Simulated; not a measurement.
# InSe: under pressure, part 2 of 4

A pressure series on InSe (-1 to 12 GPa): equation of state, axes and gap.

DFT PBEsol, scalar-relativistic, plane waves, PAW. Earlier steps stand in the parts before.

### 4 Seeking the band edges at -1 GPa

input.yaml

```yaml
crystal:
  lattice:
    - [5.8078372193, -2.0530375692, -0.0681751911]
    - [5.8078372193, 2.0530375692, -0.0681751911]
    - [-1.6321317119, 0.0, 4.6960480093]
  atoms:
    - { symbol: In, position: [0.8877335756, 0.8877335756, 0.0468269326] }
    - { symbol: In, position: [0.1122664244, 0.1122664244, 0.9531730674] }
    - { symbol: Se, position: [0.660424857, 0.660424857, 0.6598005295] }
    - { symbol: Se, position: [0.339575143, 0.339575143, 0.3401994705] }
basis:
  ecutwfc: 420
kpoints:
  mp_grid: { grid: [8, 8, 6] }
  band_path: { path: [VBM, CBM], npoints: 2 }
hamiltonian:
  xc: pbesol
scf:
  occupations: { method: gaussian, width: 0.02 }
output:
  forces: true
  stress: true
  eigenvalues: true
checkpoint:
  read: start.run
  write: ck
  compress: false
  write_wavefunctions: false
  write_every: 100000
```

The run is started by

```console
dft run input.yaml --threads 1 --pin off --max-ram 2560MiB --backend cpu --events-out ev --progress --plain --runs-dir out
```

What it wrote, shortened:

```text
[...]
SCF converged after 3 iterations
Free energy (F): -21901.082544 eV
[...]
E sigma→0 (E₀):  -21901.082544 eV
Fermi energy:    7.854102 eV
[...]
--- Forces (eV/Å), atoms counted from 1 ---
  atom   1  In    -0.00515536     0.00000000    -0.00007783
  atom   2  In     0.00515536    -0.00000000     0.00007783
  atom   3  Se     0.00029907     0.00000000     0.00003312
  atom   4  Se    -0.00029907    -0.00000000    -0.00003312
[...]
--- Stress (GPa, compression-positive) ---
       -1.005610       0.000000      -0.003582
        0.000000      -1.010837       0.000000
       -0.003582       0.000000      -0.988712
  P = ⅓ Tr σ = -1.0017 GPa (-10.017 kbar)
--- Band table (eV; the first three rows and the last of 114) ---
[...]
```

It took 58 s on 1 thread of Intel Xeon Platinum 8375C at 2.90GHz (Ice Lake), shared host; peak memory 0.65 GiB.

bands.tsv puts the valence top at k = (0.352, 0.352, -0.281) and the conduction bottom at (0.000, 0.000, 0.500) (fractions of the reciprocal vectors), 0.956 eV apart.

### 5 1 GPa

input.yaml

```yaml
crystal:
  lattice:
    - [5.8557772591, -2.048575115, -0.0052776439]
    - [5.8557772591, 2.048575115, -0.0052776439]
    - [-1.5998868812, 0.0, 4.2581656351]
  atoms:
    - { symbol: In, position: [0.8858026587, 0.8858026587, 0.0290539292] }
    - { symbol: In, position: [0.1141973413, 0.1141973413, 0.9709460708] }
    - { symbol: Se, position: [0.6547212215, 0.6547212215, 0.6374867796] }
    - { symbol: Se, position: [0.3452787785, 0.3452787785, 0.3625132204] }
basis:
  ecutwfc: 420
kpoints:
  mp_grid: { grid: [8, 8, 6] }
hamiltonian:
  xc: pbesol
scf:
  occupations: { method: gaussian, width: 0.02 }
output:
  forces: true
  stress: true
  eigenvalues: true
  write_density: true
  write_potential: true
  elf: true
  volumetric_format: npy
relax:
  adjacent_minimum: "off"
  f_tol: 0.008
  max_steps: 50
  cell: { stress_tol: 0.08, p_target: 1.0 }
```

The run is started by

```console
dft run input.yaml --threads 1 --pin off --max-ram 2560MiB --backend cpu --events-out ev --progress --plain --runs-dir out
```

What it wrote:

```text
Warning: RAYON_NUM_THREADS=1 ignored (pool sized by the plan → 1); use --threads N
Engine: dft, x86_64-unknown-linux-gnu
Pseudopotentials: kind: paw
Pseudopotential: In, paw, valence charge 13, recommended cutoff 420 eV (normal), In.paw
Pseudopotential: Se, paw, valence charge 16, recommended cutoff 420 eV (normal), Se.paw
Functional definition: PBEsol
  exchange = pbesol_x
  correlation = pbesol_c
Crystal: 4 atoms, lattice volume = 102.127 Å³
Basis set: ecut = 420 eV, 2003 PW (Γ), exchange–correlation on 90×90×64 points (8 copies of the dense FFT grid, shifted against one another)
Bands: 35, of which v1, the nominal top of the filled ones, is band 29 counted from 1 (28 counted from 0)
Symmetry: 4 space group operations
Space group: C2/m (ITA 12), of the structure as read, at distance tolerance 4.7e-5 Å
k-points: 114 of 384
Non-local potential: In, projectors of the file, l = 0: 2, l = 1: 2, l = 2: 2, l = 3: 2
Non-local potential: Se, projectors of the file, l = 0: 2, l = 1: 2, l = 2: 3, l = 3: 1
PAW form: soft (Blöchl's): semilocal exchange-correlation on the pseudo side does not see the compensation charge
PAW frozen core: In, regenerated for the run's functional, and the local potential with it (the file was generated under x = pbe(κ = 0.804, μ = 0.2195149727645171), c = pbe(β = 0.06672455060314922))
PAW frozen core: Se, regenerated for the run's functional, and the local potential with it (the file was generated under x = pbe(κ = 0.804, μ = 0.2195149727645171), c = pbe(β = 0.06672455060314922))
PAW one-centre angular grid: In, 590 points (default); XC on 64 Gauss nodes
PAW one-centre angular grid: Se, 590 points (default); XC on 64 Gauss nodes
Initial density: superposition of atomic densities (neutral atoms: chi_scale 0, normalization atom), corrected by the library's trained network
Initial wavefunctions: pseudopotential atomic-orbital guess
Functional: x = pbesol(κ = 0.804, μ = 0.12345679012345678), c = pbesol(β = 0.046)
SCF iter   1: F=—  HF=-21901.120894 eV  |F-HF|=—  |Δ(HF+E_count)|=         —  Δρ=3.81e-3  dr2=2.16e-2  ethr=1.77e-3  ⟨swp⟩=7.2  Hψ=16807  notcnv=0
preconditioner: auto → Resta (q_TF=auto, 2.483 Å⁻¹)  ε∞=3.6  [insulator: Δε(μ)=0.689 eV  Ē_g=13.956 eV  σ=0.020 eV  W_gap=1.00  n_scr=32 (ndim 8)  ℏωp=22.7 eV  f_vac=0.010  D(μ)=0.00/eV (n_scr^D=0)  ε∞_Penn≈3.6]
SCF iter   2: F=—  HF=-21901.112393 eV  |F-HF|=—  |Δ(HF+E_count)|=   8.50e-3  Δρ=1.69e-3  dr2=3.19e-3  ethr=3.72e-5  ⟨swp⟩=2.6  Hψ=7253  notcnv=0  defer=190
SCF iter   3: F=—  HF=-21901.111723 eV  |F-HF|=—  |Δ(HF+E_count)|=   6.70e-4  Δρ=4.43e-4  dr2=2.45e-4  ethr=5.50e-6  ⟨swp⟩=2.0  Hψ=6456  notcnv=0  defer=190
SCF iter   4: F=—  HF=-21901.111741 eV  |F-HF|=—  |Δ(HF+E_count)|=   1.84e-5  Δρ=2.01e-4  dr2=4.27e-5  ethr=4.23e-7  ⟨swp⟩=2.0  Hψ=4544  notcnv=0  defer=190
SCF iter   5: F=—  HF=-21901.111752 eV  |F-HF|=—  |Δ(HF+E_count)|=   1.10e-5  Δρ=3.14e-5  dr2=1.57e-6  ethr=7.37e-8  ⟨swp⟩=2.6  Hψ=6912  notcnv=0  defer=190
SCF iter   6: F=—  HF=-21901.111753 eV  |F-HF|=—  |Δ(HF+E_count)|=   6.96e-7  Δρ=1.69e-5  dr2=2.66e-7  ethr=2.70e-9  ⟨swp⟩=2.0  Hψ=7106  notcnv=0  defer=190
SCF iter   7: F=-21901.111753 eV  HF=-21901.111753 eV  |F-HF|=1.32e-8  |Δ(HF+E_count)|=   2.18e-7  Δρ=4.66e-6  dr2=2.45e-8  ethr=1.72e-10  ⟨swp⟩=12.3  Hψ=34811  notcnv=0
SCF 1 converged in 7 iterations: F = -21901.111753 eV  dr2 = 2.45e-8
relax step   1: F+E_penalty+E_count = -21901.11175292 eV  Δ(F+E_penalty+E_count) = +0.000e0 eV  max|allowed force component| = 6.682e-2 eV/Å  Δτ_max = 0.0000 Å  P = +0.598 GPa  Ω = 102.127 Å³  (7 SCF iters, dr2 threshold 1.00e-7 eV, accepted)
Crystal: 4 atoms, lattice volume = 97.798 Å³
Basis set: ecut = 420 eV, 1923 PW (Γ), exchange–correlation on 90×90×64 points (8 copies of the dense FFT grid, shifted against one another)
Initial density: handed on by an earlier stage of this run
Initial wavefunctions: those handed on with the density
iter 1 solved again at ethr=4.37e-5 eV; its pass at ethr=3.10e-3 eV (dr2=2.53e-2 eV) is discarded
SCF iter   1: F=—  HF=-21901.085098 eV  |F-HF|=—  |Δ(HF+E_count)|=         —  Δρ=5.84e-3  dr2=2.51e-2  ethr=4.37e-5  ⟨swp⟩=2.5  Hψ=20426  notcnv=0
preconditioner: auto → Resta (q_TF=auto, 2.501 Å⁻¹)  ε∞=3.7  [insulator: Δε(μ)=0.546 eV  Ē_g=14.065 eV  σ=0.020 eV  W_gap=1.00  n_scr=32 (ndim 8)  ℏωp=23.1 eV  f_vac=0.004  D(μ)=0.00/eV (n_scr^D=0)  ε∞_Penn≈3.7]
SCF iter   2: F=—  HF=-21901.076477 eV  |F-HF|=—  |Δ(HF+E_count)|=   8.62e-3  Δρ=2.61e-3  dr2=4.28e-3  ethr=4.33e-5  ⟨swp⟩=2.4  Hψ=5568  notcnv=0
SCF iter   3: F=—  HF=-21901.075040 eV  |F-HF|=—  |Δ(HF+E_count)|=   1.44e-3  Δρ=4.34e-4  dr2=1.59e-4  ethr=7.39e-6  ⟨swp⟩=2.1  Hψ=7991  notcnv=0
SCF iter   4: F=—  HF=-21901.075088 eV  |F-HF|=—  |Δ(HF+E_count)|=   4.79e-5  Δρ=1.75e-4  dr2=2.77e-5  ethr=2.73e-7  ⟨swp⟩=2.0  Hψ=7723  notcnv=0
SCF iter   5: F=—  HF=-21901.075091 eV  |F-HF|=—  |Δ(HF+E_count)|=   2.39e-6  Δρ=3.58e-5  dr2=9.02e-7  ethr=4.77e-8  ⟨swp⟩=2.0  Hψ=7296  notcnv=0
SCF iter   6: F=-21901.075091 eV  HF=-21901.075091 eV  |F-HF|=3.36e-8  |Δ(HF+E_count)|=   1.14e-7  Δρ=9.76e-6  dr2=1.06e-7  ethr=6.90e-10  ⟨swp⟩=9.5  Hψ=30487  notcnv=0
SCF 2 converged in 6 iterations: F = -21901.075091 eV  dr2 = 1.06e-7
  Residual-converged pass: ⟨swp⟩=1.0  Hψ=4446  notcnv=0  max |occ|·‖R‖ = 7.1e-9 eV (tolerance 1.0e-8 eV)  dr2=1.06e-7  dr2_onsite=2.01e-8  max |Δocc| = 4.4e-96
relax step   2: F+E_penalty+E_count = -21901.07509080 eV  Δ(F+E_penalty+E_count) = +3.666e-2 eV  max|allowed force component| = 2.115e-1 eV/Å  Δτ_max = 0.0830 Å  P = +1.708 GPa  Ω = 97.798 Å³  energy of the carried Pulay correction = +9.177e-4 eV  (6 SCF iters, dr2 threshold 4.00e-7 eV, rejected (line search))
Crystal: 4 atoms, lattice volume = 100.546 Å³
Basis set: ecut = 420 eV, 1977 PW (Γ), exchange–correlation on 90×90×64 points (8 copies of the dense FFT grid, shifted against one another)
iter 1 solved again at ethr=2.15e-5 eV; its pass at ethr=3.10e-3 eV (dr2=1.25e-2 eV) is discarded
SCF iter   1: F=—  HF=-21901.111903 eV  |F-HF|=—  |Δ(HF+E_count)|=         —  Δρ=3.92e-3  dr2=1.21e-2  ethr=2.15e-5  ⟨swp⟩=2.5  Hψ=23561  notcnv=0
preconditioner: auto → Resta (q_TF=auto, 2.489 Å⁻¹)  ε∞=3.7  [insulator: Δε(μ)=0.659 eV  Ē_g=13.987 eV  σ=0.020 eV  W_gap=1.00  n_scr=32 (ndim 8)  ℏωp=22.8 eV  f_vac=0.007  D(μ)=0.00/eV (n_scr^D=0)  ε∞_Penn≈3.7]
SCF iter   2: F=—  HF=-21901.107815 eV  |F-HF|=—  |Δ(HF+E_count)|=   4.09e-3  Δρ=1.75e-3  dr2=2.09e-3  ethr=2.08e-5  ⟨swp⟩=2.1  Hψ=5338  notcnv=0
SCF iter   3: F=—  HF=-21901.107164 eV  |F-HF|=—  |Δ(HF+E_count)|=   6.51e-4  Δρ=2.68e-4  dr2=6.69e-5  ethr=3.60e-6  ⟨swp⟩=2.1  Hψ=7892  notcnv=0
SCF iter   4: F=—  HF=-21901.107197 eV  |F-HF|=—  |Δ(HF+E_count)|=   3.30e-5  Δρ=9.88e-5  dr2=9.95e-6  ethr=1.15e-7  ⟨swp⟩=2.0  Hψ=7296  notcnv=0
SCF iter   5: F=—  HF=-21901.107196 eV  |F-HF|=—  |Δ(HF+E_count)|=   5.53e-7  Δρ=2.51e-5  dr2=5.01e-7  ethr=1.72e-8  ⟨swp⟩=2.0  Hψ=7296  notcnv=0
SCF iter   6: F=—  HF=-21901.107193 eV  |F-HF|=—  |Δ(HF+E_count)|=   3.04e-6  Δρ=6.64e-6  dr2=5.09e-8  ethr=8.64e-10  ⟨swp⟩=3.0  Hψ=7335  notcnv=0
SCF iter   7: F=—  HF=-21901.107193 eV  |F-HF|=—  |Δ(HF+E_count)|=   2.91e-8  Δρ=1.48e-6  dr2=2.22e-9  ethr=8.78e-11  ⟨swp⟩=2.2  Hψ=5276  notcnv=0
SCF iter   8: F=—  HF=-21901.107193 eV  |F-HF|=—  |Δ(HF+E_count)|=  9.39e-10  Δρ=3.30e-7  dr2=1.45e-10  ethr=3.83e-12  ⟨swp⟩=2.0  Hψ=6151  notcnv=0
SCF iter   9: F=-21901.107193 eV  HF=-21901.107193 eV  |F-HF|=7.28e-12  |Δ(HF+E_count)|=  5.09e-11  Δρ=1.09e-7  dr2=1.42e-11  ethr=1.00e-12  ⟨swp⟩=6.0  Hψ=18460  notcnv=0
SCF 3 converged in 9 iterations: F = -21901.107193 eV  dr2 = 1.42e-11
relax step   3: F+E_penalty+E_count = -21901.10719324 eV  Δ(F+E_penalty+E_count) = +4.560e-3 eV  max|allowed force component| = 2.118e-2 eV/Å  Δτ_max = 0.0275 Å  P = +0.934 GPa  Ω = 100.546 Å³  energy of the carried Pulay correction = +3.276e-4 eV  (9 SCF iters, accepted)
[... 11 lines left out ...]
relax step   4: F+E_penalty+E_count = -21901.10395728 eV  Δ(F+E_penalty+E_count) = +3.236e-3 eV  max|allowed force component| = 3.297e-2 eV/Å  Δτ_max = 0.0303 Å  P = +0.848 GPa  Ω = 99.542 Å³  energy of the carried Pulay correction = +5.401e-4 eV  (6 SCF iters, dr2 threshold 2.30e-7 eV, accepted)
[... 11 lines left out ...]
relax step   5: F+E_penalty+E_count = -21901.10077853 eV  Δ(F+E_penalty+E_count) = +3.179e-3 eV  max|allowed force component| = 6.606e-2 eV/Å  Δτ_max = 0.0520 Å  P = +1.246 GPa  Ω = 98.992 Å³  energy of the carried Pulay correction = +6.581e-4 eV  (6 SCF iters, dr2 threshold 2.41e-7 eV, accepted)
[... 9 lines left out ...]
relax step   6: F+E_penalty+E_count = -21901.10244837 eV  Δ(F+E_penalty+E_count) = -1.670e-3 eV  max|allowed force component| = 1.907e-2 eV/Å  Δτ_max = 0.0133 Å  P = +1.005 GPa  Ω = 99.078 Å³  energy of the carried Pulay correction = +6.395e-4 eV  (4 SCF iters, dr2 threshold 4.00e-7 eV, accepted)
[... 10 lines left out ...]
relax step   7: F+E_penalty+E_count = -21901.10257150 eV  Δ(F+E_penalty+E_count) = -1.231e-4 eV  max|allowed force component| = 1.261e-3 eV/Å  Δτ_max = 0.0019 Å  P = +1.000 GPa  Ω = 99.092 Å³  energy of the carried Pulay correction = +6.364e-4 eV  (5 SCF iters, dr2 threshold 2.27e-8 eV, accepted)
Basis set: ecut = 420 eV, 1943 PW (Γ), exchange–correlation on 90×90×60 points (8 copies of the dense FFT grid, shifted against one another)
Initial wavefunctions: pseudopotential atomic-orbital guess (no wavefunctions were taken with the density)
iter 1 solved again at ethr=2.37e-7 eV; its pass at ethr=3.10e-3 eV (dr2=1.37e-4 eV) is discarded
SCF iter   1: F=—  HF=-21901.101919 eV  |F-HF|=—  |Δ(HF+E_count)|=         —  Δρ=1.78e-4  dr2=1.07e-6  ethr=2.37e-7  ⟨swp⟩=2.9  Hψ=25285  notcnv=0
SCF iter   2: F=—  HF=-21901.101998 eV  |F-HF|=—  |Δ(HF+E_count)|=   7.97e-5  Δρ=9.03e-5  dr2=2.77e-7  ethr=1.85e-9  ⟨swp⟩=2.4  Hψ=7302  notcnv=0
SCF iter   3: F=—  HF=-21901.102024 eV  |F-HF|=—  |Δ(HF+E_count)|=   2.54e-5  Δρ=1.05e-5  dr2=6.63e-9  ethr=4.78e-10  ⟨swp⟩=2.8  Hψ=6518  notcnv=0
SCF iter   4: F=—  HF=-21901.102024 eV  |F-HF|=—  |Δ(HF+E_count)|=   3.26e-7  Δρ=6.85e-7  dr2=3.57e-10  ethr=1.14e-11  ⟨swp⟩=2.0  Hψ=7296  notcnv=0
SCF iter   5: F=-21901.102024 eV  HF=-21901.102024 eV  |F-HF|=2.87e-10  |Δ(HF+E_count)|=  4.07e-10  Δρ=3.56e-7  dr2=3.37e-11  ethr=1.00e-12  ⟨swp⟩=6.0  Hψ=18829  notcnv=0
SCF 8 converged in 5 iterations: F = -21901.102024 eV  dr2 = 3.37e-11
relax step   8: F+E_penalty+E_count = -21901.10202391 eV  Δ(F+E_penalty+E_count) = +5.476e-4 eV  max|allowed force component| = 1.263e-3 eV/Å  Δτ_max = 0.0000 Å  P = +0.998 GPa  Ω = 99.092 Å³  stress off target by 5.05e-3 GPa  SCF on the basis re-selected at this cell (its energy is not comparable with the rows above)  (5 SCF iters)
basis re-selected at this cell: Δ(F+E_penalty+E_count) = +5.476e-4 eV, ΔP = -0.002 GPa vs the last step (what re-selecting the basis moved, of the pressure what is left beyond the Pulay correction that the steps carried, after the strain that the cell walked since its last selection, with what the two solves' SCF thresholds leave and, on support functions, any second-order correction that the steps lacked; it is no measure of the basis error at this ecutwfc). The dense FFT grid was sized anew with the basis: this SCF ran on 45×45×30 points, the steps before it on 45×45×32, so part of this shift can come from that change (see relax.cell in the input reference). This SCF's stress stands 5.05e-3 GPa from its target on what of the cell is left free (relax.cell.stress_tol is 8.00e-2 GPa) and its largest allowed force component is 1.26e-3 eV/Å (relax.f_tol is 8.00e-3 eV/Å): within both
SCF converged after 5 iterations
Free energy (F): -21901.102024 eV
Harris-Foulkes:  -21901.102024 eV  (|F-HF|=2.87e-10)
Internal energy: -21901.102024 eV  (E = F + TS)
E sigma→0 (E₀):  -21901.102024 eV
Fermi energy:    9.405165 eV
--- Per-component energies (eV) ---
  E_band       = -797.446651
  E_kinetic    = 724.130849
  E_local      = -7060.465167  (includes V_loc(G=0)·N_el)
  E_nonlocal   = -448.242543
  E_hartree    = 3276.662007
  E_xc         = -634.240602
  E_vxc        = -396.747709  (∫ρ·V_xc dr)
  E_paw        = -11903.506790  (= ΣΔE_a)
  E_vpaw       = -169.445361  (= ΣTr[D̂ρ^β])
  E_aug_tail   = -0.001146  (compensation charges beyond the density's cutoff)
  E_ewald      = -5857.927337
  E_core_change = 2.488706  (= ΣΔE_core)
  E_smearing   = -0.000000  (= −TS)
  E_closure    = 0.000000  (closes the sum)
  Σ components = -21901.102024   (vs F -21901.102024, Δ=0.00e0)
--- Forces (eV/Å), atoms counted from 1 ---
  atom   1  In    -0.00006530     0.00000000    -0.00042746
  atom   2  In     0.00006530     0.00000000     0.00042746
  atom   3  Se     0.00126343     0.00000000    -0.00041133
  atom   4  Se    -0.00126343     0.00000000     0.00041133
  max |Σ_I F_I| component: 1.08e-19 eV/Å
--- Stress (GPa, compression-positive) ---
        1.002823       0.000000       0.000555
        0.000000       0.997338      -0.000000
        0.000555      -0.000000       0.994991
  P = ⅓ Tr σ = 0.9984 GPa (9.984 kbar)
--- Band table (eV; the first three rows and the last of 114) ---
  k-point 0: bands = ["-38.2285", "-38.2272", "-38.2246", "-38.2243", "-38.2109", "-38.2108", "-38.2015", "-38.2010", "-38.1959", "-38.1959", "-5.5466", "-5.4544", "-5.1937", "-5.1858", "-5.1520", "-5.1471", "-5.1156", "-5.0253", "-5.0133", "-4.8915", "-4.6497", "-2.4997", "4.2684", "4.9706", "5.3781", "6.3691", "6.5888", "7.1409", "7.4084", "11.6289", "12.6981", "13.2588", "14.2271", "14.3399", "14.6606"]
  k-point 1: bands = ["-38.2285", "-38.2272", "-38.2246", "-38.2243", "-38.2110", "-38.2108", "-38.2014", "-38.2011", "-38.1960", "-38.1959", "-5.5448", "-5.4543", "-5.1970", "-5.1821", "-5.1542", "-5.1513", "-5.1161", "-5.0244", "-5.0069", "-4.8941", "-4.4919", "-2.6276", "3.8917", "4.4370", "5.1832", "6.6993", "7.0493", "7.5576", "7.9890", "11.3302", "11.7635", "13.4491", "13.5108", "14.4503", "15.7164"]
  k-point 2: bands = ["-38.2285", "-38.2272", "-38.2245", "-38.2243", "-38.2110", "-38.2108", "-38.2014", "-38.2011", "-38.1959", "-38.1959", "-5.5369", "-5.4571", "-5.2039", "-5.1736", "-5.1668", "-5.1450", "-5.1179", "-5.0230", "-4.9989", "-4.8965", "-4.0708", "-2.9871", "2.9324", "3.8778", "5.9004", "7.0038", "7.8005", "7.8805", "8.7122", "10.5283", "10.9250", "12.5502", "13.6193", "15.0155", "15.1346"]
  k-point 113: bands = ["-38.2287", "-38.2270", "-38.2249", "-38.2240", "-38.2111", "-38.2107", "-38.2013", "-38.2012", "-38.1960", "-38.1958", "-5.5686", "-5.2849", "-5.2792", "-5.2633", "-5.1950", "-5.1425", "-5.1078", "-5.0809", "-4.9281", "-4.8726", "-3.9119", "-3.0024", "2.5046", "3.4199", "6.4292", "7.4761", "7.5434", "7.6472", "8.8925", "10.9748", "12.0736", "12.1798", "12.6719", "13.7809", "14.8920"]
--- Relaxed structure (7 steps of the walk, 6 accepted, 1 SCFs on fresh bases) ---
  F+E_penalty+E_count = -21901.10202391 eV   max|allowed force component| = 1.263e-3 eV/Å   (the final SCF, on the basis selected at the relaxed cell)
  cell:  # Å, volume = 99.0923 Å³
    - [5.9026266257171605, -2.05207384062487, 0.030512470137957666]
    - [5.9026266257171605, 2.05207384062487, 0.03051247013795768]
    - [-1.5868197623874485, 1.8722931385276664e-17, 4.082252014834797]
  atoms:
    - { symbol: In, position: [0.8840418548434312, 0.8840418548434312, 0.011673073264326369] }
    - { symbol: In, position: [0.11595814515656894, 0.11595814515656894, 0.9883269267356734] }
    - { symbol: Se, position: [0.6510919174348762, 0.6510919174348762, 0.6284145559292881] }
    - { symbol: Se, position: [0.34890808256512396, 0.34890808256512396, 0.3715854440707116] }
```

It took 3.9 min on 1 thread of Intel Xeon Platinum 8375C at 2.90GHz (Ice Lake), shared host; peak memory 0.67 GiB.

Step by step:

```csv
step,E - E(step 1) (eV/cell),largest force component (eV/Å),pressure (GPa),volume (Å³)
1,0.0000,0.0668,0.60,102.13
2,0.0367,0.2115,1.71,97.80
3,0.0046,0.0212,0.93,100.55
4,0.0078,0.0330,0.85,99.54
5,0.0110,0.0661,1.25,98.99
6,0.0093,0.0191,1.00,99.08
7,0.0092,0.0013,1.00,99.09
8,0.0097,0.0013,1.00,99.09
```

Step 1 is the start. Step 8 repeats the geometry before it on a plane-wave basis chosen anew for that cell, so its energy need not be comparable with the rows above. Step 2 was tried and not accepted.

Lengths and angles in the start's conventional setting:

«Before» is this run's own start.

|  | before | after | change |
| --- | --- | --- | --- |
| a (Å) | 11.712 | 11.805 | +0.8 % |
| b (Å) | 4.097 | 4.104 | +0.2 % |
| c (Å) | 4.549 | 4.380 | -3.7 % |
| β (°) | 110.64 | 110.95 | +0.3 % |
| volume (Å³/atom) | 25.53 | 24.77 | -3.0 % |
| shortest distance (Å) | 2.664 | 2.661 | -0.1 % |
| space group (0.01 Å) | C2/m | C2/m | same |

The run keeps the 4 symmetry operations of the start, so it could not have lowered the symmetry.

Axes a, b and c in the maps are those of this run's conventional cell (a, b, c = 11.805, 4.104, 4.380 Å).

Density in a lattice plane of the grid's cell (edges 11.81 and 4.38 Å, at 0.000 of the third edge), which holds In and Se.

Ten even steps from ' ' (0.02 e/Å³) to '@' (31.37 e/Å³):
```
    ....                                  ..    
                                ::              
                              **@@              
                  ..          ..                
                @@**                            
                ::                              
      ..                                  ....  
    ::--..                              ..--::  
```
Columns run along the first of these edges and rows up along the second, over one cell in 24 and 8 even steps from the bottom left corner. Atoms in the plane (fractional): In at (0.88, 0.01), In at (0.12, 0.99), Se at (0.65, 0.63), Se at (0.35, 0.37).

ELF in the same plane.

Ten even steps from ' ' (0.00) to '@' (0.84):
```
++--  ..--..              ..==##%%%%##::::..--==
------::..      ::==++::  --%%%%**%%@@--::::--==
........      ++@@@@@@**..++@@--::%%%%--........
            ++@@@@%%@@**..**@@%%@@@@++          
..........--%%%%::--@@++..**@@@@@@++      ......
--==--::::--@@%%**%%%%--  ::++==::      ..::----
++==--..::::##%%%%##==..              ..--..  --
**--    ..::--====::..      ..::====--::..    --
```
Columns run along the first of these edges and rows up along the second, over one cell in 24 and 8 even steps from the bottom left corner. Atoms in the plane (fractional): In at (0.88, 0.01), In at (0.12, 0.99), Se at (0.65, 0.63), Se at (0.35, 0.37).

Both are smooth fields of the valence electrons: close to the nuclei they are not physical.

The highest ELF values outside the cores: 0.85 beside Se, off the lines to its neighbours, 0.9 Å from Se; 0.81 on the Se–In line, 0.9 Å from Se; 0.56 on the In–In line, 1.4 Å from In.

(Part 2 of 4 ends here.)
